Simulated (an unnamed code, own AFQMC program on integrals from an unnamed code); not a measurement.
# Se₂+ (doublet): AFQMC on the coupled-cluster ladder at distance Se1–Se2 = 1.923 Å, cc-pVDZ

How near does AFQMC come to the top of the ladder for Se₂+ (doublet)?

Method: cc-pVDZ, frozen cores; program: unnamed code, Gaussian basis, and an in-house AFQMC program on its integrals; all values are calculated.

Plan: PBE (unrestricted); r2SCAN (unrestricted); PBE0 (unrestricted); B3LYP (unrestricted); wB97M-V (unrestricted); B2PLYP (unrestricted); CCSD(T) on ROHF; CCSDT(Q) on ROHF; Phaseless AFQMC, CISD trial on ROHF; Phaseless AFQMC, single-determinant trial on ROHF; Free-projection AFQMC, CISD trial on ROHF; Free-projection AFQMC, CID trial on ROHF; Phaseless AFQMC, CISD trial on ROHF; CCSD(T) on UHF; CCSDT(Q) on UHF; Phaseless AFQMC, CISD trial on UHF; Phaseless AFQMC, single-determinant trial on UHF; Free-projection AFQMC, CISD trial on UHF; Free-projection AFQMC, CID trial on UHF; Phaseless AFQMC, CISD trial on UHF.

11 further runs of the same task are left out: 2 for a known fault of the program, 9 that didn't finish. Runs told in other sessions of the task aren't counted.

## 1. What is computed

The geometry derives from a PBE0/def2-TZVP stationary point (not a proven minimum). One bond is set to the value named and the two fragments are kept rigid. No spin-orbit coupling is included. The filled d shell of Se may be among the frozen orbitals whatever the setting's name suggests.

2 atoms, charge 1, spin multiplicity 2.

Atoms are counted from 1 here; the program's logs count them from 0.

Bond lengths: Se1–Se2 1.923 Å.

## 2. PBE (unrestricted)

Contents of in.yaml:

```yaml
crystal:
  periodic: [false, false, false]
  atoms:
    - {symbol: Se, position_ang: [0.000000, 0.000000, 0.000000]}
    - {symbol: Se, position_ang: [0.000000, 0.000000, 1.923000]}
basis:
  gaussian: {orbitals: cc-pVDZ}
total_charge: 1
magnetization: {spin_polarized: true, initial_magnetization: 1}
hamiltonian: {xc: {name: PBE}}
output: {orbitals: {seedname: orbitals}}
```

Command:

```console
$ dft run in.yaml --threads 1 --pin off --events-out ev --progress --plain --max-ram 1382MiB
```

What it wrote:

```text
Functional definition: PBE
  name "PBE"
  cite "Perdew, Burke & Ernzerhof, Phys. Rev. Lett. 77, 3865 (1996) doi:10.1103/PhysRevLett.77.3865"
  parent pbe
  parameter kappa = 0.804
  parameter beta = 0.06672455060314922
  exchange = pbe_x(kappa = kappa, mu = beta*pi^2/3)
  correlation = pbe_c(beta = beta)
658 factors; integrals over basis functions are off by at most 7.8e-4 eV
mean field evaluation 1: about -130667.5676 eV, gradient 1.3e1 eV
mean field evaluation 2: about -130667.7321 eV, gradient 1.3e1 eV
mean field evaluation 4: about -130668.6572 eV, gradient 2.5e0 eV
mean field evaluation 8: about -130668.6925 eV, gradient 1.5e0 eV
mean field evaluation 16: about -130667.5676 eV, gradient 1.3e1 eV
mean field -130668.70357301 eV, -4801.9862858796 hartree, gradient 2.2e-5 eV, S^2 0.751133; 2 other end points of the search recorded, 0 dependent functions left out
reference -130668.70359545 eV, -4801.9862867045 hartree; 34, 33 occupied and 20, 21 virtual orbitals, 658 factors
Total energy: -130668.70359545 eV, -4801.9862867045 hartree
```

Wall time 1.4 s (1 thread of Intel Xeon 6975P-C (Granite Rapids), shared host).

From the report: ⟨S²⟩ of the determinant 0.751 (pure doublet: 0.75).

## 3. r2SCAN (unrestricted)

Edit in.yaml of step 2 so:

```diff
@@ -9,3 +9,2 @@
 magnetization: {spin_polarized: true, initial_magnetization: 1}
-hamiltonian: {xc: {name: PBE}}
-output: {orbitals: {seedname: orbitals}}
+hamiltonian: {xc: {name: r2SCAN}}
```

Same command.

What it wrote:

```text
Functional definition: r2SCAN
  name "r2SCAN"
  cite "Furness, Kaplan, Ning, Perdew & Sun, J. Phys. Chem. Lett. 11, 8208 (2020) doi:10.1021/acs.jpclett.0c02405"
  cite "Furness, Kaplan, Ning, Perdew & Sun, J. Phys. Chem. Lett. 11, 9248 (2020) doi:10.1021/acs.jpclett.0c03077"
  parent r2scan
  parameter k0 = 0.174
  parameter k1 = 0.065
  parameter a1 = 4.9479
  exchange = r2scan_x(k0 = k0, k1 = k1, a1 = a1)
  correlation = r2scan_c
658 factors; integrals over basis functions are off by at most 7.8e-4 eV
mean field evaluation 1: about -130686.5083 eV, gradient 1.2e1 eV
mean field evaluation 2: about -130686.8142 eV, gradient 9.9e0 eV
mean field evaluation 4: about -130687.3736 eV, gradient 1.3e-1 eV
mean field evaluation 8: about -130687.3694 eV, gradient 1.1e-3 eV
mean field evaluation 16: about -130687.3694 eV, gradient 2.5e-5 eV
mean field -130687.36940338 eV, -4802.6722424936 hartree, gradient 3.5e-5 eV, S^2 0.752358; 1 other end points of the search recorded, 0 dependent functions left out
reference -130687.36941002 eV, -4802.6722427377 hartree; 34, 33 occupied and 20, 21 virtual orbitals, 658 factors
Total energy: -130687.36941002 eV, -4802.6722427377 hartree
```

Wall time 2.3 s (1 thread of Intel Xeon 6975P-C (Granite Rapids), shared host).

From the report: ⟨S²⟩ of the determinant 0.752 (pure doublet: 0.75).

## 4. PBE0 (unrestricted)

Edit in.yaml of step 3 so:

```diff
@@ -9,2 +9,3 @@
 magnetization: {spin_polarized: true, initial_magnetization: 1}
-hamiltonian: {xc: {name: r2SCAN}}
+hamiltonian: {xc: {name: PBE0}}
+output: {orbitals: {seedname: orbitals}}
```

Launched as before.

What it wrote:

```text
Functional definition: PBE0
  name "PBE0"
  cite "Adamo & Barone, J. Chem. Phys. 110, 6158 (1999) doi:10.1063/1.478522"
  cite "Perdew, Burke & Ernzerhof, Phys. Rev. Lett. 77, 3865 (1996) doi:10.1103/PhysRevLett.77.3865"
  parent pbe
  parameter a = 0.25
  parameter kappa = 0.804
  parameter beta = 0.06672455060314922
  exchange = (1 - a)*pbe_x(kappa = kappa, mu = beta*pi^2/3) + a*exact_x
  correlation = pbe_c(beta = beta)
658 factors; integrals over basis functions are off by at most 7.8e-4 eV
mean field evaluation 1: about -130672.0469 eV, gradient 9.7e0 eV
mean field evaluation 2: about -130672.3654 eV, gradient 6.9e0 eV
mean field evaluation 4: about -130672.6209 eV, gradient 2.6e-1 eV
mean field evaluation 8: about -130672.6185 eV, gradient 4.0e-2 eV
mean field -130672.61852570 eV, -4802.1301577373 hartree, gradient 3.8e-6 eV, S^2 0.752870; 0 other end points of the search recorded, 0 dependent functions left out
reference -130672.61854241 eV, -4802.1301583516 hartree; 34, 33 occupied and 20, 21 virtual orbitals, 658 factors
Total energy: -130672.61854241 eV, -4802.1301583516 hartree
```

Run time: 1.2 s. Hardware: 1 thread of Intel Xeon 6975P-C (Granite Rapids), shared host.

From the report: ⟨S²⟩ of the determinant 0.753 (pure doublet: 0.75).

## 5. B3LYP (unrestricted)

Edit in.yaml of step 4 so:

```diff
@@ -9,3 +9,2 @@
 magnetization: {spin_polarized: true, initial_magnetization: 1}
-hamiltonian: {xc: {name: PBE0}}
-output: {orbitals: {seedname: orbitals}}
+hamiltonian: {xc: {name: B3LYP}}
```

Same command.

What it wrote, shortened:

```text
Functional definition: B3LYP
  name "B3LYP"
  cite "Stephens, Devlin, Chabalowski & Frisch, J. Phys. Chem. 98, 11623 (1994) doi:10.1021/j100096a001"
  cite "Becke, Phys. Rev. A 38, 3098 (1988) doi:10.1103/PhysRevA.38.3098"
  cite "Lee, Yang & Parr, Phys. Rev. B 37, 785 (1988) doi:10.1103/PhysRevB.37.785"
  cite "Vosko, Wilk & Nusair, Can. J. Phys. 58, 1200 (1980) doi:10.1139/p80-159"
[...]
658 factors; integrals over basis functions are off by at most 7.8e-4 eV
[...]
mean field -130689.93926327 eV, -4802.7666831026 hartree, gradient 7.7e-6 eV, S^2 0.752086; 1 other end points of the search recorded, 0 dependent functions left out
reference -130689.93943294 eV, -4802.7666893380 hartree; 34, 33 occupied and 20, 21 virtual orbitals, 658 factors
Total energy: -130689.93943294 eV, -4802.7666893380 hartree
```

Run time: 1.6 s. Hardware: 1 thread of Intel Xeon 6975P-C (Granite Rapids), shared host.

From the report: ⟨S²⟩ of the determinant 0.752 (pure doublet: 0.75).

## 6. wB97M-V (unrestricted)

Edit in.yaml of step 5 so:

```diff
@@ -9,2 +9,3 @@
 magnetization: {spin_polarized: true, initial_magnetization: 1}
-hamiltonian: {xc: {name: B3LYP}}
+hamiltonian: {xc: {name: wB97M-V}}
+output: {orbitals: {seedname: orbitals}}
```

Same command.

What it wrote, shortened:

```text
Functional definition: wB97M-V
  name "wB97M-V"
  cite "Mardirossian & Head-Gordon, J. Chem. Phys. 144, 214110 (2016) doi:10.1063/1.4952647"
  cite "Becke, J. Chem. Phys. 107, 8554 (1997) doi:10.1063/1.475007"
  cite "Vydrov & Van Voorhis, J. Chem. Phys. 133, 244103 (2010) doi:10.1063/1.3521275"
  # Of w^i u^j: cxij and so on, Table III.
[...]
  gx(w, u) = 1 - cx + cx01*u + cx10*w
  gss(w, u) = css00 + css04*u^4 + css10*w + css20*w^2 + css43*w^4*u^3
  gos(w, u) = cos00 + cos10*w + (cos20 + cos21*u)*w^2 + (cos60 + cos61*u)*w^6
[...]
      + integral(e_c_pw_mod_opposite_spin*gos(b97_w_opposite, b97_u_opposite)) + vv10(b, c)
658 factors; integrals over basis functions are off by at most 7.8e-4 eV
131 factors; integrals over basis functions are off by at most 7.7e-6 eV
[...]
mean field -130680.82273478 eV, -4802.4316568600 hartree, gradient 8.5e-6 eV, S^2 0.752670; 0 other end points of the search recorded, 0 dependent functions left out
reference -130680.82276071 eV, -4802.4316578130 hartree; 34, 33 occupied and 20, 21 virtual orbitals, 658 factors
Total energy: -130680.82276071 eV, -4802.4316578130 hartree
```

Run time: 3.7 s. Hardware: 1 thread of Intel Xeon 6975P-C (Granite Rapids), shared host; peak memory 0.28 GiB.

From the report: ⟨S²⟩ of the determinant 0.753 (pure doublet: 0.75).

## 7. B2PLYP (unrestricted)

Edit in.yaml of step 6 so:

```diff
@@ -9,3 +9,3 @@
 magnetization: {spin_polarized: true, initial_magnetization: 1}
-hamiltonian: {xc: {name: wB97M-V}}
-output: {orbitals: {seedname: orbitals}}
+hamiltonian: {xc: {name: B2PLYP}}
+correlation: {electrons: outside_noble_gas}
```

Launched as before.

What it wrote, shortened:

```text
Functional definition: B2PLYP
  name "B2PLYP"
  cite "Grimme, J. Chem. Phys. 124, 034108 (2006) doi:10.1063/1.2148954"
  cite "Becke, Phys. Rev. A 38, 3098 (1988) doi:10.1103/PhysRevA.38.3098"
  cite "Lee, Yang & Parr, Phys. Rev. B 37, 785 (1988) doi:10.1103/PhysRevB.37.785"
[...]
658 factors; integrals over basis functions are off by at most 7.8e-4 eV
[...]
mean field -130663.11201091 eV, -4801.7807997625 hartree, gradient 3.8e-6 eV, S^2 0.755722; 2 other end points of the search recorded, 0 dependent functions left out
28 core orbitals not correlated: weight in the atoms' cores, before any rotation towards them, 0.999 or more for the frozen orbitals, at most 0.001 for the correlated occupied ones
reference -130663.11211786 eV, -4801.7808036929 hartree; 6, 5 occupied and 20, 21 virtual orbitals, 658 factors
second order -7.21111679 eV of doubles, -0.00000000 eV of singles
Total energy: -130665.05911939 eV, -4801.8523546795 hartree
```

It took 1.8 s on 1 thread of Intel Xeon 6975P-C (Granite Rapids), shared host.

From the report: ⟨S²⟩ of the determinant 0.756 (pure doublet: 0.75).

## 8. CCSD(T) on ROHF

Contents of in.yaml:

```yaml
crystal:
  periodic: [false, false, false]
  atoms:
    - {symbol: Se, position_ang: [0.000000, 0.000000, 0.000000]}
    - {symbol: Se, position_ang: [0.000000, 0.000000, 1.923000]}
basis:
  gaussian: {orbitals: cc-pVDZ}
total_charge: 1
magnetization: {spin_polarized: false, initial_magnetization: 1}
correlation: {method: ccsd_t, electrons: outside_noble_gas, hamiltonian_folder: ham}
```

Launched as before.

What it wrote, shortened:

```text
Functional definition: HF
  name "HF"
  cite "Fock, Z. Phys. 61, 126 (1930) doi:10.1007/BF01340294"
  parent pbe
[...]
658 factors; integrals over basis functions are off by at most 7.8e-4 eV
[...]
mean field -130595.36321870 eV, -4799.2910775708 hartree, gradient 1.2e-6 eV, S^2 0.750000; 2 other end points of the search recorded, 0 dependent functions left out
[...]
28 core orbitals not correlated: weight in the atoms' cores, before any rotation towards them, 1.000 or more for the frozen orbitals, at most 0.000 for the correlated occupied ones
reference -130595.36321870 eV, -4799.2910775708 hartree; 6, 5 occupied and 20, 21 virtual orbitals, 658 factors
second order -5.73976756 eV of doubles, -0.08526072 eV of singles
cycle   1  -6.01741119 eV  change   -1.9e-1 eV  update   6.8e-2
[...]
cycle   8  -6.24998610 eV  change    9.4e-6 eV  update   1.2e-5
perturbative correction -0.26733099 eV, -0.0098242326 hartree
Total energy: -130601.88053579 eV, -4799.5305845560 hartree
```

It took 2.9 s on 1 thread of Intel Xeon 6975P-C (Granite Rapids), shared host.

From the report: correlation -6.5173 eV; T1 0.014; largest double amplitude 0.14.

This run also writes the integrals to the folder ham.

## 9. CCSDT(Q) on ROHF

Edit in.yaml of step 8 so:

```diff
@@ -9,2 +9,2 @@
 magnetization: {spin_polarized: false, initial_magnetization: 1}
-correlation: {method: ccsd_t, electrons: outside_noble_gas, hamiltonian_folder: ham}
+correlation: {method: ccsdt_q, electrons: outside_noble_gas}
```

Launched as before.

What it wrote, shortened:

```text
Functional definition: HF
  name "HF"
  cite "Fock, Z. Phys. 61, 126 (1930) doi:10.1007/BF01340294"
  parent pbe
[...]
1073 factors; integrals over basis functions are off by at most 9.1e-8 eV
[...]
mean field -130595.36345252 eV, -4799.2910861632 hartree, gradient 2.9e-6 eV, S^2 0.750000; 2 other end points of the search recorded, 0 dependent functions left out
[...]
28 core orbitals not correlated: weight in the atoms' cores, before any rotation towards them, 1.000 or more for the frozen orbitals, at most 0.000 for the correlated occupied ones
reference -130595.36345252 eV, -4799.2910861632 hartree; 6, 5 occupied and 20, 21 virtual orbitals, 1073 factors
second order -5.73975856 eV of doubles, -0.08526077 eV of singles
cycle   1  -6.01739794 eV  change   -1.9e-1 eV  update   8.6e-2
[...]
cycle  13  -6.53104099 eV  change   -1.5e-7 eV  update   1.2e-6
perturbative correction -0.03054005 eV, -0.0011223262 hartree
Total energy: -130601.92503356 eV, -4799.5322198189 hartree
```

Wall time 7.5 s (1 thread of Intel Xeon 6975P-C (Granite Rapids), shared host); peak memory 0.25 GiB.

From the report: correlation -6.5616 eV; T1 0.014; largest double amplitude 0.16.

## 10. Phaseless AFQMC, CISD trial on ROHF

It reads the integrals that the CCSD(T) run on this determinant wrote.

Command:

```console
$ afqmc ham --method phaseless --trial cisd --walkers 60 --populations 1 --least-time 40 --time-step 0.005 --steps-per-block 50 --equilibration-blocks 28 --max-blocks 300 --target-error 0.0004 --factor-cut 1e-05 --start spin_pure --seed 3364 --release-times 0.24,0.51,0.99,1.62,2.4 --release-step 0.03 --release-every 4 --taylor-order 6
```

What it wrote:

```text
orbitals 26  electrons 6 5  factors 199 of 658
reference energy -4799.29107757 Eh
CCSD correlation -0.22968268 Eh in 9 cycles, weight of the determinant in the CISD state 0.8704
energy of the start -4799.520758 Eh
 block  time / (1/Eh)  mean weight  energy / Eh
     1     0.250  1.0006  -4799.517286
     2     0.500  1.0006  -4799.519428
     3     0.750  0.9996  -4799.519707
     4     1.000  1.0015  -4799.521811
     5     1.250  0.9987  -4799.521434
     6     1.500  1.0012  -4799.525581
     7     1.750  1.0005  -4799.528418
     8     2.000  0.9991  -4799.534247
     9     2.250  0.9999  -4799.541070
    10     2.500  0.9990  -4799.534924
    17     4.250  0.9999  -4799.527309
    25     6.250  0.9990  -4799.524649
    33     8.250  0.9988  -4799.526529
    41    10.250  0.9982  -4799.527232
    49    12.250  0.9994  -4799.527422
    57    14.250  1.0010  -4799.530345
    65    16.250  0.9984  -4799.527156
    73    18.250  1.0016  -4799.525379
    81    20.250  0.9999  -4799.527839
    89    22.250  0.9997  -4799.538918
    97    24.250  1.0018  -4799.539630
   105    26.250  1.0003  -4799.531680
   113    28.250  1.0007  -4799.532815
   121    30.250  0.9994  -4799.529922
   129    32.250  0.9991  -4799.546595
   137    34.250  0.9965  -4799.566770
   145    36.250  1.0012  -4799.521874
   153    38.250  1.0000  -4799.526423
   161    40.250  1.0023  -4799.528892
   169    42.250  1.0005  -4799.528500
   177    44.250  0.9975  -4799.528608
   185    46.250  1.0011  -4799.533372
   193    48.250  1.0009  -4799.530316
   201    50.250  1.0014  -4799.535907
   209    52.250  1.0005  -4799.529082
   217    54.250  1.0005  -4799.527178
   225    56.250  1.0005  -4799.527237
   233    58.250  1.0013  -4799.539503
   241    60.250  1.0019  -4799.532967
   249    62.250  1.0018  -4799.527179
   257    64.250  1.0010  -4799.527238
   265    66.250  1.0013  -4799.529641
   273    68.250  0.9977  -4799.525807
   281    70.250  1.0012  -4799.528551
   289    72.250  1.0005  -4799.528694
   297    74.250  1.0010  -4799.536339
   305    76.250  0.9963  -4799.530572
   313    78.250  1.0008  -4799.530978
   321    80.250  1.0020  -4799.525226
blocks merged  error / Eh  count
     1  0.000398  300
     2  0.000495  150
     4  0.000627  75
     8  0.000791  37
    16  0.000839  18
    32  0.000899  9
released: time / (1/Eh)  energy / Eh  error  mean overlap
  0.24  -4799.531768  0.000928  0.9932
  0.51  -4799.531939  0.000618  0.9916
  0.99  -4799.531696  0.000658  0.9811
  1.62  -4799.532310  0.000663  0.9694
  2.40  -4799.531815  0.000643  0.9748
energy -4799.531324 +/- 0.000839 Eh
```

Energy -130601.9007 ± 0.0228 eV. Caveats: constraint bias not in the error; error above the target.

## 11. Phaseless AFQMC, single-determinant trial on ROHF

It reads the integrals that the CCSD(T) run on this determinant wrote.

Command:

```console
$ afqmc ham --method phaseless --trial hf --walkers 120 --populations 1 --least-time 40 --time-step 0.005 --steps-per-block 20 --equilibration-blocks 112 --max-blocks 600 --target-error 0.0012000000000000001 --factor-cut 1e-05 --start spin_pure --seed 8183 --taylor-order 6
```

What it wrote:

```text
orbitals 26  electrons 6 5  factors 199 of 658
reference energy -4799.29107757 Eh
CCSD correlation -0.22968268 Eh in 9 cycles, weight of the determinant in the CISD state 0.8704
energy of the start -4799.291092 Eh
 block  time / (1/Eh)  mean weight  energy / Eh
     1     0.100  1.0019  -4799.329653
     2     0.200  0.9993  -4799.362763
     3     0.300  1.0014  -4799.392593
     4     0.400  1.0011  -4799.423170
     5     0.500  1.0025  -4799.453082
     6     0.600  1.0016  -4799.456743
     7     0.700  1.0013  -4799.468397
     8     0.800  1.0023  -4799.479891
     9     0.900  0.9999  -4799.487068
    10     1.000  1.0025  -4799.496207
    18     1.800  1.0004  -4799.511583
    35     3.500  1.0017  -4799.530043
    52     5.200  0.9997  -4799.522178
    69     6.900  1.0000  -4799.569030
    86     8.600  1.0013  -4799.557388
   103    10.300  1.0004  -4799.516401
   120    12.000  0.9989  -4799.540714
   137    13.700  1.0015  -4799.516007
   154    15.400  1.0004  -4799.562057
   171    17.100  0.9998  -4799.530137
   188    18.800  1.0005  -4799.498028
   205    20.500  0.9996  -4799.509183
   222    22.200  0.9988  -4799.543017
   239    23.900  0.9993  -4799.518776
   256    25.600  0.9987  -4799.500099
   273    27.300  0.9996  -4799.521528
   290    29.000  0.9995  -4799.550370
   307    30.700  1.0013  -4799.587651
   324    32.400  1.0008  -4799.508542
   341    34.100  1.0009  -4799.488417
   358    35.800  1.0000  -4799.540685
   375    37.500  0.9985  -4799.507015
   392    39.200  0.9987  -4799.532861
   409    40.900  0.9998  -4799.504629
   426    42.600  0.9980  -4799.491414
   443    44.300  1.0006  -4799.535010
   460    46.000  1.0011  -4799.519482
   477    47.700  0.9993  -4799.501563
   494    49.400  0.9997  -4799.544218
   511    51.100  0.9994  -4799.524522
   528    52.800  0.9999  -4799.528251
   545    54.500  1.0007  -4799.542777
   562    56.200  1.0028  -4799.575842
   579    57.900  1.0011  -4799.562326
   596    59.600  1.0044  -4799.544474
   613    61.300  1.0009  -4799.509199
   630    63.000  1.0008  -4799.512191
   647    64.700  0.9992  -4799.519673
   664    66.400  0.9983  -4799.497756
   681    68.100  0.9985  -4799.541537
   698    69.800  0.9997  -4799.565591
blocks merged  error / Eh  count
     1  0.000859  600
     2  0.001160  300
     4  0.001555  150
     8  0.001995  75
    16  0.002374  37
    32  0.002842  18
    64  0.002976  9
energy -4799.525549 +/- 0.002842 Eh
```

Energy -130601.7435 ± 0.0773 eV. Caveats: constraint bias not in the error; error above the target.

## 12. Free-projection AFQMC, CISD trial on ROHF

It reads the integrals that the CCSD(T) run on this determinant wrote.

Command:

```console
$ afqmc ham --method free --trial cisd --walkers 60 --time-step 0.03 --max-blocks 80 --target-error 0.0004 --factor-cut 1e-05 --seed 1842 --times 0,0.21,0.42,0.81,1.2,1.8,2.4,3 --taylor-order 8
```

What it wrote:

```text
orbitals 26  electrons 6 5  factors 199 of 658
reference energy -4799.29107757 Eh
CCSD correlation -0.22968268 Eh in 9 cycles, weight of the determinant in the CISD state 0.8704
repeat  energy at the last time / Eh  error
    10  -4799.533036  0.000921
    20  -4799.532363  0.000605
    30  -4799.533785  0.000665
    40  -4799.533217  0.000626
    50  -4799.533183  0.000584
    60  -4799.532777  0.000593
    70  -4799.532662  0.000565
    80  -4799.532577  0.000525
time / (1/Eh)  energy / Eh  error  mean overlap
  0.00  -4799.520778  0.000193  1.1499
  0.21  -4799.525296  0.000272  1.1491
  0.42  -4799.528258  0.000319  1.1397
  0.81  -4799.530339  0.000347  1.1409
  1.20  -4799.531233  0.000339  1.1503
  1.80  -4799.532047  0.000387  1.1652
  2.40  -4799.532227  0.000473  1.1674
  3.00  -4799.532577  0.000525  1.1747
energy -4799.532577 +/- 0.000525 Eh
```

Energy -130601.9347 ± 0.0143 eV. Caveats: remainder of the start not in the error.

## 13. Free-projection AFQMC, CID trial on ROHF (settings varied)

It reads the integrals that the CCSD(T) run on this determinant wrote.

Command:

```console
$ afqmc ham --method free --trial cid --walkers 100 --time-step 0.02 --max-blocks 120 --target-error 0.0008 --factor-cut 1e-05 --seed 4640 --times 0.0,0.4,0.8,1.6,2.4 --taylor-order 6
```

What it wrote:

```text
orbitals 26  electrons 6 5  factors 199 of 658
reference energy -4799.29107757 Eh
CCSD correlation -0.22968268 Eh in 9 cycles, weight of the determinant in the CISD state 0.8704
repeat  energy at the last time / Eh  error
    10  -4799.531958  0.000982
    20  -4799.531234  0.000661
    30  -4799.531273  0.000558
time / (1/Eh)  energy / Eh  error  mean overlap
  0.00  -4799.520623  0.000196  1.1426
  0.40  -4799.527737  0.000280  1.1314
  0.80  -4799.529618  0.000358  1.1428
  1.60  -4799.531395  0.000426  1.1513
  2.40  -4799.531376  0.000552  1.1973
energy -4799.531376 +/- 0.000552 Eh
```

Energy -130601.9021 ± 0.0150 eV. Caveats: remainder of the start not in the error.

(Continued in part 2 of 2.)
